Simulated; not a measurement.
# Pt2W: a listed cell, distorted in several ways

Nothing is relaxed unless a step says so.

Method: DFT PBEsol, scalar-relativistic, plane waves, PAW.

## (1) The system as given

It takes space group Immm (No. 71, orthorhombic). Conventional cell: a = 2.773 Å, b = 3.964 Å, c = 8.307 Å, α = 90.00°, β = 90.00°, γ = 90.00°. Pt (site symmetry mm2) has 7 Pt at 2.71 to 2.82 Å and 5 W at 2.77 to 2.80 Å as nearest neighbours. W (site symmetry mmm) is surrounded by 2 W at 2.77 Å and 10 Pt at 2.77 to 2.80 Å.

As a file:

```cif
data_structure
_symmetry_space_group_name_H-M 'P 1'
_symmetry_Int_Tables_number 1
_cell_length_a 4.8063
_cell_length_b 4.8063
_cell_length_c 4.8063
_cell_angle_alpha 146.470
_cell_angle_beta 131.287
_cell_angle_gamma 60.434
_cell_volume 45.65
loop_
_atom_site_label
_atom_site_type_symbol
_atom_site_fract_x
_atom_site_fract_y
_atom_site_fract_z
_atom_site_occupancy
Pt1 Pt 0.66322 0.66322 0.00000 1
Pt2 Pt 0.33677 0.33678 0.00000 1
W1 W 0.00000 0.00000 0.00000 1
```

The structure comes from the Materials Project (structure only).

## (2) A change within a subgroup

Against the listed cell: strain xx, yy, zz, yz, xz, xy = -3.1, -3.4, -4.7, +0.3, +0.0, +0.0 %; atoms moved by 0.10 Å root mean square, at most 0.13 Å.

Contents of input.yaml:

```yaml
crystal:
  lattice:
    - [-1.3437632151, 1.9287677807, 3.9629007102]
    - [1.3437632151, -1.8997780063, 3.9490649333]
    - [1.3437632151, 1.8997780063, -3.9490649333]
  atoms:
    - { symbol: Pt, position: [0.6978199766, 0.6752298989, 0.0225900777] }
    - { symbol: Pt, position: [0.3287593257, 0.3347310644, -0.0059717387] }
    - { symbol: W, position: [-0.0265793023, -0.0099609633, -0.0166183389] }
basis:
  ecutwfc: 420
kpoints:
  mp_grid: { grid: [16, 16, 16] }
hamiltonian:
  xc: pbesol
scf:
  occupations: { method: gaussian, width: 0.1 }
output:
  forces: true
  stress: true
  eigenvalues: true
```

Output, shortened:

```text
Warning: RAYON_NUM_THREADS=1 ignored (pool sized by the plan → 1); use --threads N
[...]
Pseudopotentials: kind: paw
Pseudopotential: Pt, paw, valence charge 18, recommended cutoff 420 eV (normal), Pt.paw
Pseudopotential: W, paw, valence charge 14, recommended cutoff 420 eV (normal), W.paw
Functional definition: PBEsol
[...]
Crystal: 3 atoms, lattice volume = 40.704 Å³
Basis set: ecut = 420 eV, 803 PW (Γ), FFT grids on a1+a3, a2+a3, a3, exchange–correlation on 54×36×64 points (8 copies of the dense FFT grid, shifted against one another)
Bands: 30, of which v1, the nominal top of the filled ones, is band 25 counted from 1 (24 counted from 0)
Symmetry: 2 space group operations
Space group: Cm (ITA 8), of the structure as read, at distance tolerance 3.4e-5 Å
k-points: 1098 of 4096 (time reversal used)
[...]
SCF iter   1: F=—  HF=-35024.472627 eV  |F-HF|=—  |Δ(HF+E_count)|=         —  Δρ=9.27e-3  dr2=3.01e-2  ethr=1.77e-3  ⟨swp⟩=5.6  Hψ=123474  notcnv=0
[...]
SCF iter   6: F=-35024.468635 eV  HF=-35024.468635 eV  |F-HF|=1.08e-8  |Δ(HF+E_count)|=   4.02e-8  Δρ=5.77e-6  dr2=1.62e-8  ethr=2.00e-10  ⟨swp⟩=6.4  Hψ=121964  notcnv=0
[...]
SCF converged after 6 iterations
Free energy (F): -35024.468635 eV
[...]
E sigma→0 (E₀):  -35024.464537 eV
Entropy (-TS):   -0.008197 eV (-2.732 meV/atom)
Fermi energy:    27.141637 eV
[...]
--- Forces (eV/Å), atoms counted from 1 ---
  atom   1  Pt     0.00000000    -2.41420826    -3.02865370
  atom   2  Pt     0.00000000     1.13161297     0.88309470
  atom   3  W      0.00000000     1.28258420     2.14554083
[...]
--- Stress (GPa, compression-positive) ---
       40.583020       0.000000       0.000000
        0.000000      44.981994       2.422007
        0.000000       2.422006      51.590170
  P = ⅓ Tr σ = 45.7184 GPa (457.184 kbar)
--- Band table (eV; the first three rows and the last of 1098) ---
[...]
```

Run time: 47 s. Hardware: 1 thread of an x86-64 CPU, shared host; peak memory 1.3 GiB.

## (3) A distortion of lower symmetry

What differs from the listed cell: strain xx, yy, zz, yz, xz, xy = +0.1, +10.6, +3.0, +0.0, +3.7, +0.0 %; atoms moved by 0.15 Å root mean square, at most 0.18 Å.

Contents of input.yaml:

```yaml
crystal:
  lattice:
    - [-1.2326002314, 2.1916029139, 4.2280181963]
    - [1.5424336366, -2.1916029139, 4.3314411185]
    - [1.2326002314, 2.1916029139, -4.2280181963]
  atoms:
    - { symbol: Pt, position: [0.6436220052, 0.6129423663, -0.0306796389] }
    - { symbol: Pt, position: [0.3563779948, 0.3870576337, 0.0306796389] }
    - { symbol: W, position: [0.0, 0.0, 0.0] }
basis:
  ecutwfc: 420
kpoints:
  mp_grid: { grid: [18, 18, 18] }
hamiltonian:
  xc: pbesol
scf:
  occupations: { method: gaussian, width: 0.1 }
output:
  forces: true
  stress: true
  eigenvalues: true
```

Output, shortened:

```text
Warning: RAYON_NUM_THREADS=1 ignored (pool sized by the plan → 1); use --threads N
[...]
[... 4 set-up lines as earlier in the session ...]
[...]
Crystal: 3 atoms, lattice volume = 51.986 Å³
Basis set: ecut = 420 eV, 1033 PW (Γ), FFT grids on a1+a3, a2+a3, a3, exchange–correlation on 60×40×72 points (8 copies of the dense FFT grid, shifted against one another)
Bands: 30, of which v1, the nominal top of the filled ones, is band 25 counted from 1 (24 counted from 0)
Symmetry: 4 space group operations
Space group: C2/m (ITA 12), of the structure as read, at distance tolerance 3.7e-5 Å
k-points: 1550 of 5832
[...]
the search or the solves at the SCF's close seem to have found levels that the self-consistency loop had missed (the run counts 1). By its estimate they hold under 1e-12 electrons; where the run keeps them, the occupations were computed again with them
[...]
SCF converged after 6 iterations
Free energy (F): -35023.791358 eV
[...]
E sigma→0 (E₀):  -35023.786804 eV
Entropy (-TS):   -0.009108 eV (-3.036 meV/atom)
Fermi energy:    19.836059 eV
[...]
--- Forces (eV/Å), atoms counted from 1 ---
  atom   1  Pt    -0.27076360     0.00000000     3.79559488
  atom   2  Pt     0.27076360    -0.00000000    -3.79559488
  atom   3  W     -0.00000000    -0.00000000     0.00000000
[...]
--- Stress (GPa, compression-positive) ---
      -22.638222      -0.000000      -1.944156
       -0.000000     -40.596912      -0.000000
       -1.944156      -0.000000      -6.096555
  P = ⅓ Tr σ = -23.1106 GPa (-231.106 kbar)
--- Band table (eV; the first three rows and the last of 1550) ---
[...]
```

It took 71 s on 1 thread of an x86-64 CPU, shared host; peak memory 1.3 GiB.

## (4) A distortion that keeps the symmetry

The change: strain xx, yy, zz, yz, xz, xy = +4.5, +1.0, +1.9, +0.0, +0.0, +0.0 %; atoms moved by 0.15 Å root mean square, at most 0.18 Å.

Contents of input.yaml:

```yaml
crystal:
  lattice:
    - [-1.4481565938, 2.0025205706, 4.2317179394]
    - [1.4481565938, -2.0025205706, 4.2317179394]
    - [1.4481565938, 2.0025205706, -4.2317179394]
  atoms:
    - { symbol: Pt, position: [0.685341255, 0.685341255, 0.0] }
    - { symbol: Pt, position: [0.314658745, 0.314658745, 0.0] }
    - { symbol: W, position: [0.0, 0.0, 0.0] }
basis:
  ecutwfc: 420
kpoints:
  mp_grid: { grid: [18, 18, 18] }
hamiltonian:
  xc: pbesol
scf:
  occupations: { method: gaussian, width: 0.1 }
output:
  forces: true
  stress: true
  eigenvalues: true
```

Output, shortened:

```text
Warning: RAYON_NUM_THREADS=1 ignored (pool sized by the plan → 1); use --threads N
[...]
[... 4 set-up lines as earlier in the session ...]
[...]
Crystal: 3 atoms, lattice volume = 49.087 Å³
Basis set: ecut = 420 eV, 969 PW (Γ), FFT grids on a1+a3, a2+a3, a3, exchange–correlation on 54×40×72 points (8 copies of the dense FFT grid, shifted against one another)
Bands: 30, of which v1, the nominal top of the filled ones, is band 25 counted from 1 (24 counted from 0)
Symmetry: 8 space group operations
Space group: Immm (ITA 71), of the structure as read, at distance tolerance 3.7e-5 Å
k-points: 865 of 5832
[...]
SCF iter   1: F=—  HF=-35024.452197 eV  |F-HF|=—  |Δ(HF+E_count)|=         —  Δρ=9.87e-3  dr2=5.65e-2  ethr=1.77e-3  ⟨swp⟩=4.9  Hψ=89931  notcnv=0
[...]
SCF iter   6: F=-35024.446783 eV  HF=-35024.446783 eV  |F-HF|=3.20e-8  |Δ(HF+E_count)|=   1.09e-7  Δρ=8.33e-6  dr2=4.89e-8  ethr=2.00e-10  ⟨swp⟩=7.1  Hψ=101127  notcnv=0
[...]
SCF converged after 6 iterations
Free energy (F): -35024.446783 eV
[...]
E sigma→0 (E₀):  -35024.441613 eV
Entropy (-TS):   -0.010339 eV (-3.446 meV/atom)
Fermi energy:    21.515317 eV
[...]
--- Forces (eV/Å), atoms counted from 1 ---
  atom   1  Pt     0.00000000     0.00000000    -2.60001236
  atom   2  Pt    -0.00000000    -0.00000000     2.60001236
  atom   3  W      0.00000000     0.00000000    -0.00000000
[...]
--- Stress (GPa, compression-positive) ---
      -19.942856       0.000000       0.000000
        0.000000     -13.979559      -0.000000
        0.000000      -0.000000     -17.723841
  P = ⅓ Tr σ = -17.2154 GPa (-172.154 kbar)
--- Band table (eV; the first three rows and the last of 865) ---
[...]
```

It took 25 s on 1 thread of an x86-64 CPU, shared host; peak memory 1.1 GiB.

## (5) A change within a subgroup

The change: strain xx, yy, zz, yz, xz, xy = +2.4, +7.8, -3.9, +0.0, +4.4, +0.0 %; atoms moved by 0.15 Å root mean square, at most 0.18 Å.

Contents of input.yaml:

```yaml
crystal:
  lattice:
    - [-1.23768483, 2.1361805183, 3.9300780693]
    - [1.6019259779, -2.1361805183, 4.0516623894]
    - [1.23768483, 2.1361805183, -3.9300780693]
  atoms:
    - { symbol: Pt, position: [0.6497908683, 0.5971574494, -0.0526334189] }
    - { symbol: Pt, position: [0.3502091317, 0.4028425506, 0.0526334189] }
    - { symbol: W, position: [0.0, 0.0, 0.0] }
basis:
  ecutwfc: 420
kpoints:
  mp_grid: { grid: [18, 18, 18] }
hamiltonian:
  xc: pbesol
scf:
  occupations: { method: gaussian, width: 0.1 }
output:
  forces: true
  stress: true
  eigenvalues: true
```

Output:

```text
Warning: RAYON_NUM_THREADS=1 ignored (pool sized by the plan → 1); use --threads N
Engine: dft, x86_64-unknown-linux-gnu
[... 4 set-up lines as earlier in the session ...]
  exchange = pbesol_x
  correlation = pbesol_c
Crystal: 3 atoms, lattice volume = 48.322 Å³
Basis set: ecut = 420 eV, 931 PW (Γ), exchange–correlation on 64×72×64 points (8 copies of the dense FFT grid, shifted against one another)
Bands: 30, of which v1, the nominal top of the filled ones, is band 25 counted from 1 (24 counted from 0)
[... 1 set-up line as earlier in the session ...]
Space group: C2/m (ITA 12), of the structure as read, at distance tolerance 3.6e-5 Å
k-points: 1550 of 5832
Non-local potential: Pt, projectors of the file, l = 0: 3, l = 1: 2, l = 2: 2, l = 3: 1
Non-local potential: W, projectors of the file, l = 0: 3, l = 1: 2, l = 2: 2, l = 3: 1
PAW form: soft (Blöchl's): semilocal exchange-correlation on the pseudo side does not see the compensation charge
PAW frozen core: Pt, regenerated for the run's functional, and the local potential with it (the file was generated under x = pbe(κ = 0.804, μ = 0.2195149727645171), c = pbe(β = 0.06672455060314922))
PAW frozen core: W, regenerated for the run's functional, and the local potential with it (the file was generated under x = pbe(κ = 0.804, μ = 0.2195149727645171), c = pbe(β = 0.06672455060314922))
PAW one-centre angular grid: Pt, 590 points (default); XC on 64 Gauss nodes
PAW one-centre angular grid: W, 590 points (default); XC on 64 Gauss nodes
Initial density: superposition of atomic densities (neutral atoms: chi_scale 0, normalization atom), corrected by the library's trained network
Initial wavefunctions: pseudopotential atomic-orbital guess
Functional: x = pbesol(κ = 0.804, μ = 0.12345679012345678), c = pbesol(β = 0.046)
SCF iter   1: F=—  HF=-35024.200951 eV  |F-HF|=—  |Δ(HF+E_count)|=         —  Δρ=1.15e-2  dr2=5.75e-2  ethr=1.77e-3  ⟨swp⟩=5.1  Hψ=166841  notcnv=0
preconditioner: auto → Kerker (q_TF=auto, 2.744 Å⁻¹)  [metal: Δε(μ)=0.000 eV  Ē_g=6.224 eV  σ=0.100 eV  W_gap=0.00  n_scr=14 (ndim 8)  ℏωp=27.2 eV  f_vac=0.000  D(μ)=1.77/eV (n_scr^D=10)]
the mixing steps aren't corrected for partly filled atomic shells, since the memory limit or a GPU had no room for it. The iterations and, of several solutions, the one reached can differ
SCF iter   2: F=—  HF=-35024.193049 eV  |F-HF|=—  |Δ(HF+E_count)|=   7.90e-3  Δρ=4.91e-3  dr2=8.62e-3  ethr=1.15e-4  ⟨swp⟩=1.7  Hψ=68867  notcnv=0
SCF iter   3: F=—  HF=-35024.191966 eV  |F-HF|=—  |Δ(HF+E_count)|=   1.08e-3  Δρ=2.65e-3  dr2=1.92e-3  ethr=1.72e-5  ⟨swp⟩=1.4  Hψ=46700  notcnv=0
SCF iter   4: F=—  HF=-35024.191609 eV  |F-HF|=—  |Δ(HF+E_count)|=   3.57e-4  Δρ=3.52e-4  dr2=4.37e-5  ethr=3.85e-6  ⟨swp⟩=2.0  Hψ=63828  notcnv=0
SCF iter   5: F=—  HF=-35024.191604 eV  |F-HF|=—  |Δ(HF+E_count)|=   4.84e-6  Δρ=6.68e-5  dr2=2.16e-6  ethr=8.74e-8  ⟨swp⟩=2.5  Hψ=75236  notcnv=0
SCF iter   6: F=-35024.191603 eV  HF=-35024.191603 eV  |F-HF|=3.25e-8  |Δ(HF+E_count)|=   3.26e-7  Δρ=1.41e-5  dr2=8.76e-8  ethr=2.00e-10  ⟨swp⟩=5.3  Hψ=204319  notcnv=0
SCF 1 converged in 6 iterations: F = -35024.191603 eV  dr2 = 8.76e-8
SCF converged after 6 iterations
Free energy (F): -35024.191603 eV
Harris-Foulkes:  -35024.191603 eV  (|F-HF|=3.25e-8)
Internal energy: -35024.182631 eV  (E = F + TS)
E sigma→0 (E₀):  -35024.187117 eV
Entropy (-TS):   -0.008973 eV (-2.991 meV/atom)
Fermi energy:    21.785681 eV
--- Per-component energies (eV) ---
  E_band       = -418.417717
  E_kinetic    = 1721.968656
  E_local      = -3879.647522  (includes V_loc(G=0)·N_el)
  E_nonlocal   = 406.844161
  E_hartree    = 1441.908812
  E_xc         = -785.016621
  E_vxc        = -842.335034  (∫ρ·V_xc dr)
  E_paw        = -27068.106866  (= ΣΔE_a)
  E_vpaw       = -709.062188  (= ΣTr[D̂ρ^β])
  E_aug_tail   = 0.000321  (compensation charges beyond the density's cutoff)
  E_ewald      = -6862.929327
  E_core_change = 0.795755  (= ΣΔE_core)
  E_smearing   = -0.008973  (= −TS)
  E_closure    = 0.000000  (closes the sum)
  Σ components = -35024.191603   (vs F -35024.191603, Δ=0.00e0)
--- Forces (eV/Å), atoms counted from 1 ---
  atom   1  Pt    -0.34437726     0.00000000     4.75817109
  atom   2  Pt     0.34437726    -0.00000000    -4.75817109
  atom   3  W      0.00000000     0.00000000     0.00000000
  max |Σ_I F_I| component: 5.55e-17 eV/Å
--- Stress (GPa, compression-positive) ---
      -25.273718      -0.000000      -4.466671
       -0.000000     -27.791762       0.000000
       -4.466669       0.000000      23.189584
  P = ⅓ Tr σ = -9.9586 GPa (-99.586 kbar)
--- Band table (eV; the first three rows and the last of 1550) ---
  k-point 0: bands = ["-76.9880", "-76.9358", "-52.6855", "-31.5587", "-31.1705", "-31.1228", "-30.9880", "-30.9392", "-30.9189", "-16.9065", "-16.8760", "-16.4817", "11.8856", "16.0721", "16.6425", "17.0548", "17.2231", "17.6277", "17.8816", "18.6649", "18.8327", "18.8902", "20.2536", "20.3212", "20.4922", "20.7916", "23.4184", "24.5143", "27.0184", "28.7636"]
  k-point 1: bands = ["-76.9877", "-76.9357", "-52.6844", "-31.5575", "-31.1698", "-31.1226", "-30.9933", "-30.9450", "-30.9192", "-16.9051", "-16.8740", "-16.5010", "12.0012", "16.1364", "16.6923", "17.0377", "17.1052", "17.5762", "17.9077", "18.5394", "18.5981", "19.2523", "19.9086", "20.5068", "20.8002", "20.8286", "23.3665", "24.4175", "27.1081", "28.7008"]
  k-point 2: bands = ["-76.9867", "-76.9354", "-52.6813", "-31.5542", "-31.1680", "-31.1220", "-31.0089", "-30.9609", "-30.9203", "-16.9009", "-16.8682", "-16.5560", "12.3362", "16.3073", "16.7315", "16.8713", "17.0066", "17.4660", "17.9538", "18.3728", "18.4362", "19.5903", "19.7537", "20.5713", "20.9443", "21.2761", "23.2530", "24.1337", "27.2788", "28.2218"]
  k-point 1549: bands = ["-76.9795", "-76.9444", "-52.6856", "-31.5044", "-31.2362", "-31.0567", "-31.0007", "-30.9781", "-30.9225", "-16.9045", "-16.8824", "-16.4814", "14.3858", "14.7925", "15.0390", "15.6994", "16.3044", "17.8292", "18.6221", "18.6504", "19.5404", "19.5892", "20.2618", "20.6340", "21.4246", "22.5104", "23.1092", "23.2171", "23.7765", "24.5689"]
```

It took 48 s on 1 thread of an x86-64 CPU, shared host.

The SCF converged, but the job hit its time limit in the analysis after it, so its record is incomplete and it isn't used below.

## (6) All points side by side

```
step                                  case  energy (meV/atom)  pressure (GPa)  largest force (eV/Å)  gap on the mesh (eV)
   2            a change within a subgroup               +0.0            45.7                  3.87                  0.00
   3        a distortion of lower symmetry            +225.9*           -23.1                  3.81                  0.00
   4  a distortion that keeps the symmetry              +7.6*           -17.2                  2.60                  0.00
   5            a change within a subgroup            timeout
```

Energies are counted from step 2, with the smearing taken to zero; a star marks another k mesh, which can shift energies by itself, so starred rows don't rank against the others. A gap of 0.00 means none on the mesh at this level.

What this shows: The distorted cells of the listed formula and level show no gap on the mesh. Spin-orbit coupling is left out for Pt, W.
